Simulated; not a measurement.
# MgZr2N: what a guessed cell relaxes into, part 3 of 4

Aim: relax a trial structure of MgZr2N and see where it ends.

DFT PBE, scalar-relativistic, plane waves, PAW. Earlier steps stand in the parts before.

### Step 4. Spin check on a coarse mesh

Contents of input.yaml:

```yaml
crystal:
  lattice:
    - [3.20308493, 0.0, 0.0]
    - [-1.601542465, 2.7739529199, 0.0]
    - [0.0, 0.0, 8.1268377727]
  atoms:
    - { symbol: Mg, position: [0.3333333333, 0.6666666667, 0.0] }
    - { symbol: Zr, position: [0.6666666667, 0.3333333333, 0.3247001946], spin: 1.0 }
    - { symbol: Zr, position: [0.6666666667, 0.3333333333, 0.6752998054], spin: 1.0 }
    - { symbol: "N", position: [0.0, 0.0, 0.5] }
basis:
  ecutwfc: 420
kpoints:
  mp_grid: { grid: [6, 6, 2] }
hamiltonian:
  xc: pbe
scf:
  occupations: { method: gaussian, width: 0.1 }
  lower_state_search: "off"
output:
  forces: true
  stress: true
  eigenvalues: true
  populations: true
magnetization:
  spin_polarized: true
```

Command:

```sh
dft run input.yaml --threads 1 --pin off --max-ram 2560MiB --backend cpu --events-out ev --progress --plain --runs-dir out
```

Standard output, shortened:

```text
[...]
SCF converged after 17 iterations
Magnetization: -0.0000 μB (19.5000 up, 19.5000 down)
Absolute magnetization: 0.0000 μB (∫|ρ↑−ρ↓|, with the PAW one-centre terms)
Spin contamination: 0.0000 ħ² per cell (⟨S²⟩ above its minimum at these occupations)
[...]
        0.000000       0.021352       0.000000
        0.000000       0.000000      -0.317874
  P = ⅓ Tr σ = -0.0917 GPa (-0.917 kbar)
--- Band table (eV; the first three rows and the last of 28) ---
[... band rows left out ...]
[...]
--- Löwdin populations: 4 sites ---
  site symbol       q [e]    m [muB]
     0     Mg      9.0969    -0.0000
     1     Zr     11.8094    -0.0000
     2     Zr     11.8094    -0.0000
     3      N      5.7204    -0.0000
  spilling = 0.014461 (of n_electrons = 39.000000)
```

It took 10 s on 1 thread of Arm Neoverse V1, shared host; peak memory 0.33 GiB.

By site:

```csv
atom,Löwdin electrons
Mg1,9.10
Zr2,11.81
Zr3,11.81
N4,5.72
```

The Löwdin counts miss 0.56 of the 39 electrons, which the atomic orbitals do not span, so they are no charges.

The same cell is solved with trial moments on Zr. The largest site moment that stays is 0.00 μB and the cell's total 0.00 μB. The workflow keeps spin only above 0.25 μB on a site, so the next run goes without spin.

### Step 5. Final relaxation

The end of the coarse run is made exact in the group found at a tolerance of 0.06 Å and reduced to its primitive cell.

Contents of input.yaml:

```yaml
crystal:
  lattice:
    - [3.20308493, 0.0, 0.0]
    - [-1.601542465, 2.7739529199, 0.0]
    - [0.0, 0.0, 8.1268377727]
  atoms:
    - { symbol: Mg, position: [0.3333333333, 0.6666666667, 0.0] }
    - { symbol: Zr, position: [0.6666666667, 0.3333333333, 0.3247001946] }
    - { symbol: Zr, position: [0.6666666667, 0.3333333333, 0.6752998054] }
    - { symbol: "N", position: [0.0, 0.0, 0.5] }
basis:
  ecutwfc: 420
kpoints:
  mp_grid: { grid: [18, 18, 6] }
hamiltonian:
  xc: pbe
scf:
  occupations: { method: gaussian, width: 0.1 }
output:
  forces: true
  stress: true
  eigenvalues: true
  write_density: true
  write_potential: true
  elf: true
  volumetric_format: npy
relax:
  adjacent_minimum: "off"
  f_tol: 0.01
  max_steps: 80
  cell: { stress_tol: 0.05 }
```

Command:

```sh
dft run input.yaml --threads 1 --pin off --max-ram 2560MiB --backend cpu --events-out ev --progress --plain --runs-dir out
```

Standard output:

```text
Warning: RAYON_NUM_THREADS=1 ignored (pool sized by the plan → 1); use --threads N
[... 10 set-up lines as earlier in the session ...]
Crystal: 4 atoms, lattice volume = 72.209 Å³
Basis set: ecut = 420 eV, 1455 PW (Γ), exchange–correlation on 48×48×120 points (8 copies of the dense FFT grid, shifted against one another)
Bands: 24, of which v1, the nominal top of the filled ones, is band 20 counted from 1 (19 counted from 0)
[... 1 set-up line as earlier in the session ...]
Space group: P-6m2 (ITA 187), of the structure as read, at distance tolerance 4.2e-5 Å
k-points: 148 of 1944 (time reversal used)
[... 10 set-up lines as earlier in the session ...]
SCF iter   1: F=—  HF=-10677.741079 eV  |F-HF|=—  |Δ(HF+E_count)|=         —  Δρ=4.46e-3  dr2=2.11e-2  ethr=1.77e-3  ⟨swp⟩=4.5  Hψ=13392  notcnv=0
preconditioner: auto → Kerker (q_TF=auto, 2.462 Å⁻¹)  [metal: Δε(μ)=0.012 eV  Ē_g=6.048 eV  σ=0.100 eV  W_gap=0.07  n_scr=24 (ndim 8)  ℏωp=16.9 eV  f_vac=0.000  D(μ)=4.42/eV (n_scr^D=50)]
SCF iter   2: F=—  HF=-10677.738644 eV  |F-HF|=—  |Δ(HF+E_count)|=   2.44e-3  Δρ=2.74e-3  dr2=8.80e-3  ethr=5.41e-5  ⟨swp⟩=1.9  Hψ=5759  notcnv=0
SCF iter   3: F=—  HF=-10677.737381 eV  |F-HF|=—  |Δ(HF+E_count)|=   1.26e-3  Δρ=4.20e-4  dr2=1.34e-4  ethr=2.26e-5  ⟨swp⟩=2.3  Hψ=5070  notcnv=0  defer=2
SCF iter   4: F=—  HF=-10677.737367 eV  |F-HF|=—  |Δ(HF+E_count)|=   1.40e-5  Δρ=1.34e-4  dr2=1.13e-5  ethr=3.45e-7  ⟨swp⟩=2.0  Hψ=6421  notcnv=0  defer=2
SCF iter   5: F=—  HF=-10677.737363 eV  |F-HF|=—  |Δ(HF+E_count)|=   4.00e-6  Δρ=4.03e-5  dr2=1.17e-6  ethr=2.90e-8  ⟨swp⟩=2.0  Hψ=6384  notcnv=0  defer=2
SCF iter   6: F=—  HF=-10677.737363 eV  |F-HF|=—  |Δ(HF+E_count)|=   6.49e-8  Δρ=1.07e-5  dr2=1.01e-7  ethr=3.01e-9  ⟨swp⟩=2.0  Hψ=4222  notcnv=0  defer=2
SCF iter   7: F=-10677.737363 eV  HF=-10677.737363 eV  |F-HF|=2.27e-9  |Δ(HF+E_count)|=   1.24e-8  Δρ=2.32e-6  dr2=4.87e-9  ethr=2.56e-10  ⟨swp⟩=8.1  Hψ=21859  notcnv=0
SCF 1 converged in 7 iterations: F = -10677.737363 eV  dr2 = 4.87e-9
relax step   1: F+E_penalty+E_count = -10677.73736326 eV  Δ(F+E_penalty+E_count) = +0.000e0 eV  max|allowed force component| = 2.985e-2 eV/Å  Δτ_max = 0.0000 Å  P = -0.055 GPa  Ω = 72.209 Å³  (7 SCF iters, dr2 threshold 1.00e-7 eV, accepted)
Crystal: 4 atoms, lattice volume = 72.194 Å³
Basis set: ecut = 420 eV, 1431 PW (Γ), exchange–correlation on 48×48×120 points (8 copies of the dense FFT grid, shifted against one another)
[... 2 set-up lines as earlier in the session ...]
iter 1 solved again at ethr=9.45e-6 eV; its pass at ethr=3.10e-3 eV (dr2=3.68e-3 eV) is discarded
SCF iter   1: F=—  HF=-10677.738419 eV  |F-HF|=—  |Δ(HF+E_count)|=         —  Δρ=1.18e-3  dr2=3.89e-3  ethr=9.45e-6  ⟨swp⟩=2.4  Hψ=18206  notcnv=0
preconditioner: auto → Kerker (q_TF=auto, 2.462 Å⁻¹)  [metal: Δε(μ)=0.004 eV  Ē_g=6.052 eV  σ=0.100 eV  W_gap=0.02  n_scr=24 (ndim 8)  ℏωp=16.9 eV  f_vac=0.000  D(μ)=4.46/eV (n_scr^D=50)]
SCF iter   2: F=—  HF=-10677.738068 eV  |F-HF|=—  |Δ(HF+E_count)|=   3.52e-4  Δρ=5.73e-4  dr2=1.09e-3  ethr=9.45e-6  ⟨swp⟩=1.0  Hψ=3554  notcnv=0
SCF iter   3: F=—  HF=-10677.737931 eV  |F-HF|=—  |Δ(HF+E_count)|=   1.37e-4  Δρ=1.14e-4  dr2=4.37e-5  ethr=2.81e-6  ⟨swp⟩=1.4  Hψ=3729  notcnv=0
SCF iter   4: F=—  HF=-10677.737920 eV  |F-HF|=—  |Δ(HF+E_count)|=   1.13e-5  Δρ=5.25e-5  dr2=4.20e-6  ethr=1.12e-7  ⟨swp⟩=2.0  Hψ=5304  notcnv=0
iter 5 did not close the SCF: its close was put off for the readings that it lacked (scf_convergence_deferred on its scf_iter line)
SCF iter   5: F=-10677.737919 eV  HF=-10677.737919 eV  |F-HF|=8.34e-8  |Δ(HF+E_count)|=   7.77e-7  Δρ=1.69e-5  dr2=2.51e-7  ethr=1.08e-8  ⟨swp⟩=2.0  Hψ=4485  notcnv=0
SCF iter   6: F=-10677.737919 eV  HF=-10677.737919 eV  |F-HF|=1.10e-8  |Δ(HF+E_count)|=   9.24e-9  Δρ=4.25e-6  dr2=1.83e-8  ethr=6.43e-10  ⟨swp⟩=6.2  Hψ=24136  notcnv=0
SCF 2 converged in 6 iterations: F = -10677.737919 eV  dr2 = 1.83e-8
relax step   2: F+E_penalty+E_count = -10677.73791870 eV  Δ(F+E_penalty+E_count) = -5.554e-4 eV  max|allowed force component| = 2.259e-2 eV/Å  Δτ_max = 0.0046 Å  P = +0.079 GPa  Ω = 72.194 Å³  energy of the carried Pulay correction = +1.236e-5 eV  (6 SCF iters, dr2 threshold 2.76e-7 eV, accepted)
iter 1 solved again at ethr=6.33e-7 eV; its pass at ethr=3.10e-3 eV (dr2=2.47e-4 eV) is discarded
SCF iter   1: F=—  HF=-10677.737991 eV  |F-HF|=—  |Δ(HF+E_count)|=         —  Δρ=2.72e-4  dr2=2.50e-4  ethr=6.33e-7  ⟨swp⟩=2.4  Hψ=17103  notcnv=0
preconditioner: auto → Kerker (q_TF=auto, 2.462 Å⁻¹)  [metal: Δε(μ)=0.005 eV  Ē_g=6.047 eV  σ=0.100 eV  W_gap=0.03  n_scr=24 (ndim 8)  ℏωp=16.9 eV  f_vac=0.000  D(μ)=4.39/eV (n_scr^D=50)]
SCF iter   2: F=—  HF=-10677.737973 eV  |F-HF|=—  |Δ(HF+E_count)|=   1.78e-5  Δρ=1.29e-4  dr2=7.78e-5  ethr=6.33e-7  ⟨swp⟩=1.0  Hψ=3553  notcnv=0
SCF iter   3: F=—  HF=-10677.737963 eV  |F-HF|=—  |Δ(HF+E_count)|=   9.84e-6  Δρ=2.84e-5  dr2=3.51e-6  ethr=1.99e-7  ⟨swp⟩=1.5  Hψ=3781  notcnv=0
SCF iter   4: F=—  HF=-10677.737964 eV  |F-HF|=—  |Δ(HF+E_count)|=   7.64e-7  Δρ=1.35e-5  dr2=2.70e-7  ethr=9.00e-9  ⟨swp⟩=2.0  Hψ=5014  notcnv=0
iter 5 did not close the SCF: its close was put off for the readings that it lacked (scf_convergence_deferred on its scf_iter line)
SCF iter   5: F=-10677.737964 eV  HF=-10677.737964 eV  |F-HF|=1.26e-9  |Δ(HF+E_count)|=   6.87e-8  Δρ=3.35e-6  dr2=8.94e-9  ethr=6.91e-10  ⟨swp⟩=2.0  Hψ=5028  notcnv=0
SCF iter   6: F=-10677.737964 eV  HF=-10677.737964 eV  |F-HF|=1.13e-10  |Δ(HF+E_count)|=  1.95e-10  Δρ=7.71e-7  dr2=5.33e-10  ethr=2.29e-11  ⟨swp⟩=5.4  Hψ=20208  notcnv=0
SCF 3 converged in 6 iterations: F = -10677.737964 eV  dr2 = 5.33e-10
relax step   3: F+E_penalty+E_count = -10677.73796367 eV  Δ(F+E_penalty+E_count) = -4.497e-5 eV  max|allowed force component| = 6.025e-3 eV/Å  Δτ_max = 0.0016 Å  P = -0.003 GPa  Ω = 72.209 Å³  energy of the carried Pulay correction = -1.492e-7 eV  (6 SCF iters, dr2 threshold 3.30e-8 eV, accepted)
Initial wavefunctions: pseudopotential atomic-orbital guess (no wavefunctions were taken with the density)
iter 1 solved again at ethr=3.10e-8 eV; its pass at ethr=3.10e-3 eV (dr2=1.21e-5 eV) is discarded
SCF iter   1: F=—  HF=-10677.737955 eV  |F-HF|=—  |Δ(HF+E_count)|=         —  Δρ=1.56e-5  dr2=1.29e-8  ethr=3.10e-8  ⟨swp⟩=4.1  Hψ=24840  notcnv=0
preconditioner: auto → Kerker (q_TF=auto, 2.462 Å⁻¹)  [metal: Δε(μ)=0.011 eV  Ē_g=6.045 eV  σ=0.100 eV  W_gap=0.06  n_scr=24 (ndim 8)  ℏωp=16.9 eV  f_vac=0.000  D(μ)=4.40/eV (n_scr^D=50)]
SCF iter   2: F=—  HF=-10677.737956 eV  |F-HF|=—  |Δ(HF+E_count)|=   1.36e-6  Δρ=8.14e-6  dr2=3.48e-9  ethr=3.31e-11  ⟨swp⟩=3.0  Hψ=7306  notcnv=0
SCF iter   3: F=—  HF=-10677.737956 eV  |F-HF|=—  |Δ(HF+E_count)|=   7.95e-8  Δρ=6.02e-7  dr2=2.31e-10  ethr=8.92e-12  ⟨swp⟩=2.1  Hψ=4816  notcnv=0
SCF iter   4: F=—  HF=-10677.737956 eV  |F-HF|=—  |Δ(HF+E_count)|=  1.29e-10  Δρ=2.40e-7  dr2=6.60e-11  ethr=1.00e-12  ⟨swp⟩=1.0  Hψ=3569  notcnv=0
iter 5 did not close the SCF: its close was put off for the readings that it lacked (scf_convergence_deferred on its scf_iter line)
SCF iter   5: F=-10677.737956 eV  HF=-10677.737956 eV  |F-HF|=3.64e-12  |Δ(HF+E_count)|=  1.09e-11  Δρ=5.55e-8  dr2=3.52e-12  ethr=1.00e-12  ⟨swp⟩=1.0  Hψ=3552  notcnv=0
iter 6 did not close the SCF: its close was put off for the readings that it lacked (scf_convergence_deferred on its scf_iter line)
SCF iter   6: F=-10677.737956 eV  HF=-10677.737956 eV  |F-HF|=3.64e-12  |Δ(HF+E_count)|=  3.64e-12  Δρ=1.42e-8  dr2=1.13e-13  ethr=1.00e-12  ⟨swp⟩=1.0  Hψ=3552  notcnv=0
iter 7 did not close the SCF: its close was put off for the readings that it lacked (scf_convergence_deferred on its scf_iter line)
SCF iter   7: F=-10677.737956 eV  HF=-10677.737956 eV  |F-HF|=1.82e-12  |Δ(HF+E_count)|=  1.82e-12  Δρ=5.11e-9  dr2=3.63e-14  ethr=1.00e-12  ⟨swp⟩=1.0  Hψ=3552  notcnv=0
iter 8 did not close the SCF: its close was put off for the readings that it lacked (scf_convergence_deferred on its scf_iter line)
SCF iter   8: F=-10677.737956 eV  HF=-10677.737956 eV  |F-HF|=0.00e0  |Δ(HF+E_count)|=  1.82e-12  Δρ=2.14e-9  dr2=7.94e-15  ethr=1.00e-12  ⟨swp⟩=1.0  Hψ=3552  notcnv=0
SCF iter   9: F=-10677.737956 eV  HF=-10677.737956 eV  |F-HF|=1.82e-12  |Δ(HF+E_count)|=  1.82e-12  Δρ=9.40e-10  dr2=2.44e-15  ethr=1.00e-12  ⟨swp⟩=2.9  Hψ=10497  notcnv=0
SCF 4 converged in 9 iterations: F = -10677.737956 eV  dr2 = 2.44e-15
relax step   4: F+E_penalty+E_count = -10677.73795647 eV  Δ(F+E_penalty+E_count) = +7.201e-6 eV  max|allowed force component| = 6.073e-3 eV/Å  Δτ_max = 0.0000 Å  P = -0.003 GPa  Ω = 72.209 Å³  stress off target by 1.91e-2 GPa  SCF on the basis re-selected at this cell (its energy is not comparable with the rows above)  (9 SCF iters)
basis re-selected at this cell: Δ(F+E_penalty+E_count) = +7.201e-6 eV, ΔP = -0.000 GPa vs the last step (what re-selecting the basis moved, of the pressure what is left beyond the Pulay correction that the steps carried, after the strain that the cell walked since its last selection, with what the two solves' SCF thresholds leave and, on support functions, any second-order correction that the steps lacked; it is no measure of the basis error at this ecutwfc). This SCF's stress stands 1.91e-2 GPa from its target on what of the cell is left free (relax.cell.stress_tol is 5.00e-2 GPa) and its largest allowed force component is 6.07e-3 eV/Å (relax.f_tol is 1.00e-2 eV/Å): within both
SCF converged after 9 iterations
Free energy (F): -10677.737956 eV
Harris-Foulkes:  -10677.737956 eV  (|F-HF|=1.82e-12)
Internal energy: -10677.715949 eV  (E = F + TS)
E sigma→0 (E₀):  -10677.726953 eV
Entropy (-TS):   -0.022008 eV (-5.502 meV/atom)
Fermi energy:    11.634069 eV
--- Per-component energies (eV) ---
  E_band       = -527.737164
  E_kinetic    = 872.325316
  E_local      = -3186.672233  (includes V_loc(G=0)·N_el)
  E_nonlocal   = 299.617968
  E_hartree    = 1094.897954
  E_xc         = -412.934442
  E_vxc        = -496.408745  (∫ρ·V_xc dr)
  E_paw        = -6326.692309  (= ΣΔE_a)
  E_vpaw       = -206.395515  (= ΣTr[D̂ρ^β])
  E_aug_tail   = 0.000135  (compensation charges beyond the density's cutoff)
  E_ewald      = -3018.258338
  E_smearing   = -0.022008  (= −TS)
  E_closure    = -0.000000  (closes the sum)
  Σ components = -10677.737956   (vs F -10677.737956, Δ=0.00e0)
--- Forces (eV/Å), atoms counted from 1 ---
  atom   1  Mg    -0.00000000    -0.00000000     0.00000000
  atom   2  Zr     0.00000000    -0.00000000     0.00607262
  atom   3  Zr     0.00000000    -0.00000000    -0.00607262
  atom   4  N      0.00000000    -0.00000000     0.00000000
  max |Σ_I F_I| component: 2.61e-16 eV/Å
--- Stress (GPa, compression-positive) ---
        0.004321       0.000000       0.000000
       -0.000000       0.004321       0.000000
        0.000000       0.000000      -0.019124
  P = ⅓ Tr σ = -0.0035 GPa (-0.035 kbar)
--- Band table (eV; the first three rows and the last of 148) ---
  k-point 0: bands = ["-63.4684", "-37.1972", "-37.1041", "-30.2313", "-30.2313", "-30.1807", "-15.7012", "-14.8792", "-14.8626", "-14.8626", "-14.7798", "-14.7798", "-2.7680", "6.0535", "6.3872", "8.3852", "8.3852", "9.7665", "10.5052", "12.8936", "12.8936", "13.3881", "13.3881", "13.7846"]
  k-point 1: bands = ["-63.4684", "-37.1972", "-37.1041", "-30.2313", "-30.2313", "-30.1807", "-15.7007", "-14.8798", "-14.8626", "-14.8626", "-14.7798", "-14.7798", "-2.7673", "5.8700", "6.6543", "8.3850", "8.3850", "9.5975", "10.5090", "12.8927", "12.8927", "13.3918", "13.3918", "13.5435"]
  k-point 2: bands = ["-63.4684", "-37.1972", "-37.1041", "-30.2313", "-30.2313", "-30.1807", "-15.6998", "-14.8809", "-14.8626", "-14.8626", "-14.7798", "-14.7798", "-2.7657", "5.6886", "7.0399", "8.3852", "8.3852", "9.2360", "10.5163", "12.8910", "12.8910", "13.3453", "13.3992", "13.3992"]
  k-point 147: bands = ["-63.4663", "-37.0811", "-36.9938", "-30.2484", "-30.2482", "-30.1773", "-15.5057", "-15.4504", "-15.4181", "-15.3339", "-15.2965", "-14.7489", "-2.3308", "6.3302", "7.5332", "7.8505", "10.9122", "11.0494", "11.2057", "11.4408", "11.9797", "13.3188", "13.3592", "15.0168"]
--- Relaxed structure (3 steps of the walk, 3 accepted, 1 SCFs on fresh bases) ---
  F+E_penalty+E_count = -10677.73795647 eV   max|allowed force component| = 6.073e-3 eV/Å   (the final SCF, on the basis selected at the relaxed cell)
  cell:  # Å, volume = 72.2088 Å³
    - [3.196758673182366, 0.0, 0.0]
    - [-1.598379336591183, 2.7684742207441646, 0.0]
    - [0.0, 0.0, 8.159055500735088]
  atoms:
    - { symbol: Mg, position: [0.33333333333333337, 0.6666666666666669, 2.66820183399649e-20] }
    - { symbol: Zr, position: [0.6666666666666666, 0.3333333333333333, 0.32506950071816837] }
    - { symbol: Zr, position: [0.6666666666666666, 0.3333333333333333, 0.6749304992818317] }
    - { symbol: N, position: [-2.3129646347434486e-17, -1.8503717076008887e-17, 0.5] }
```

Wall time 1.7 min (1 thread of Arm Neoverse V1, shared host); peak memory 0.49 GiB.

The steps of the relaxation:

| step | E - E(step 1) (eV/cell) | largest force component (eV/Å) | pressure (GPa) | volume (Å³) |
| --- | --- | --- | --- | --- |
| 1 | 0.0000 | 0.0298 | -0.05 | 72.21 |
| 2 | -0.0006 | 0.0226 | 0.08 | 72.19 |
| 3 | -0.0006 | 0.0060 | 0.00 | 72.21 |
| 4 | -0.0006 | 0.0061 | 0.00 | 72.21 |

Step 1 is the start. Step 4 repeats the geometry before it on a plane-wave basis chosen anew for that cell, so its energy need not be comparable with the rows above.

|  | before | after | change |
| --- | --- | --- | --- |
| a (Å) | 3.203 | 3.197 | -0.2 % |
| b (Å) | 3.203 | 3.197 | -0.2 % |
| c (Å) | 8.127 | 8.159 | +0.4 % |
| volume (Å³/atom) | 18.05 | 18.05 | 0.0 % |
| shortest distance (Å) | 2.334 | 2.333 | -0.1 % |
| space group (0.01 Å) | P-6m2 | P-6m2 | same |

The run keeps the 12 symmetry operations of the start, so it could not have lowered the symmetry.

Density in a lattice plane of the grid's cell (edges 3.20 and 8.16 Å, at 0.333 of the third edge), which holds Zr.

Values in e/Å³, 12 rows by 6 columns:
```
0.11 0.11 0.11 0.10 0.10 0.10
0.12 0.13 0.12 0.14 0.18 0.14
0.23 0.16 0.25 1.41 2.95 1.42
0.42 0.18 0.48 3.46 3.31 3.36
0.27 0.26 0.27 0.87 1.87 0.88
0.35 0.47 0.34 0.25 0.29 0.26
0.27 0.26 0.27 0.87 1.87 0.88
0.42 0.18 0.48 3.46 3.31 3.36
0.23 0.16 0.25 1.41 2.95 1.42
0.12 0.13 0.12 0.14 0.18 0.14
0.11 0.11 0.11 0.10 0.10 0.10
0.11 0.15 0.11 0.10 0.10 0.10
```
Columns run along the first of these edges and rows up along the second, over one cell in 6 and 12 even steps from the bottom left corner. Atoms in the plane (fractional): Zr at (0.67, 0.33), Zr at (0.67, 0.67).

ELF in the same plane.

Ten even steps from ' ' (0.05) to '@' (0.82):
```
..    ..--++****++==
====--============++
++**##++--........::
::++**--....--==::..
..----..::##@@@@%%==
::..::..**@@++--%%%%
::......**@@++--%%%%
  ::--..::##@@@@%%--
--****==....--==::..
**##%%##==::::::::--
--****==....--==::..
  ::--..::##@@@@%%--
::......**@@++--%%%%
::..::..**@@++--%%%%
..----..::##@@@@%%==
::++**--....--==::..
++**##++--........::
====--============++
..    ..--++****++==
        ::++****++--
```
Columns run along the first of these edges and rows up along the second, over one cell in 10 and 20 even steps from the bottom left corner. Atoms in the plane (fractional): Zr at (0.67, 0.33), Zr at (0.67, 0.67).

Both are smooth fields of the valence electrons: close to the nuclei they are not physical.

The highest ELF values outside the cores: 0.84 in the shell around N, 0.7 Å from N; 0.79 beside Mg, off the lines to its neighbours, 1.6 Å from Mg; 0.60 between the atoms, 2.2 Å from Zr.

(Part 3 of 4 ends here.)
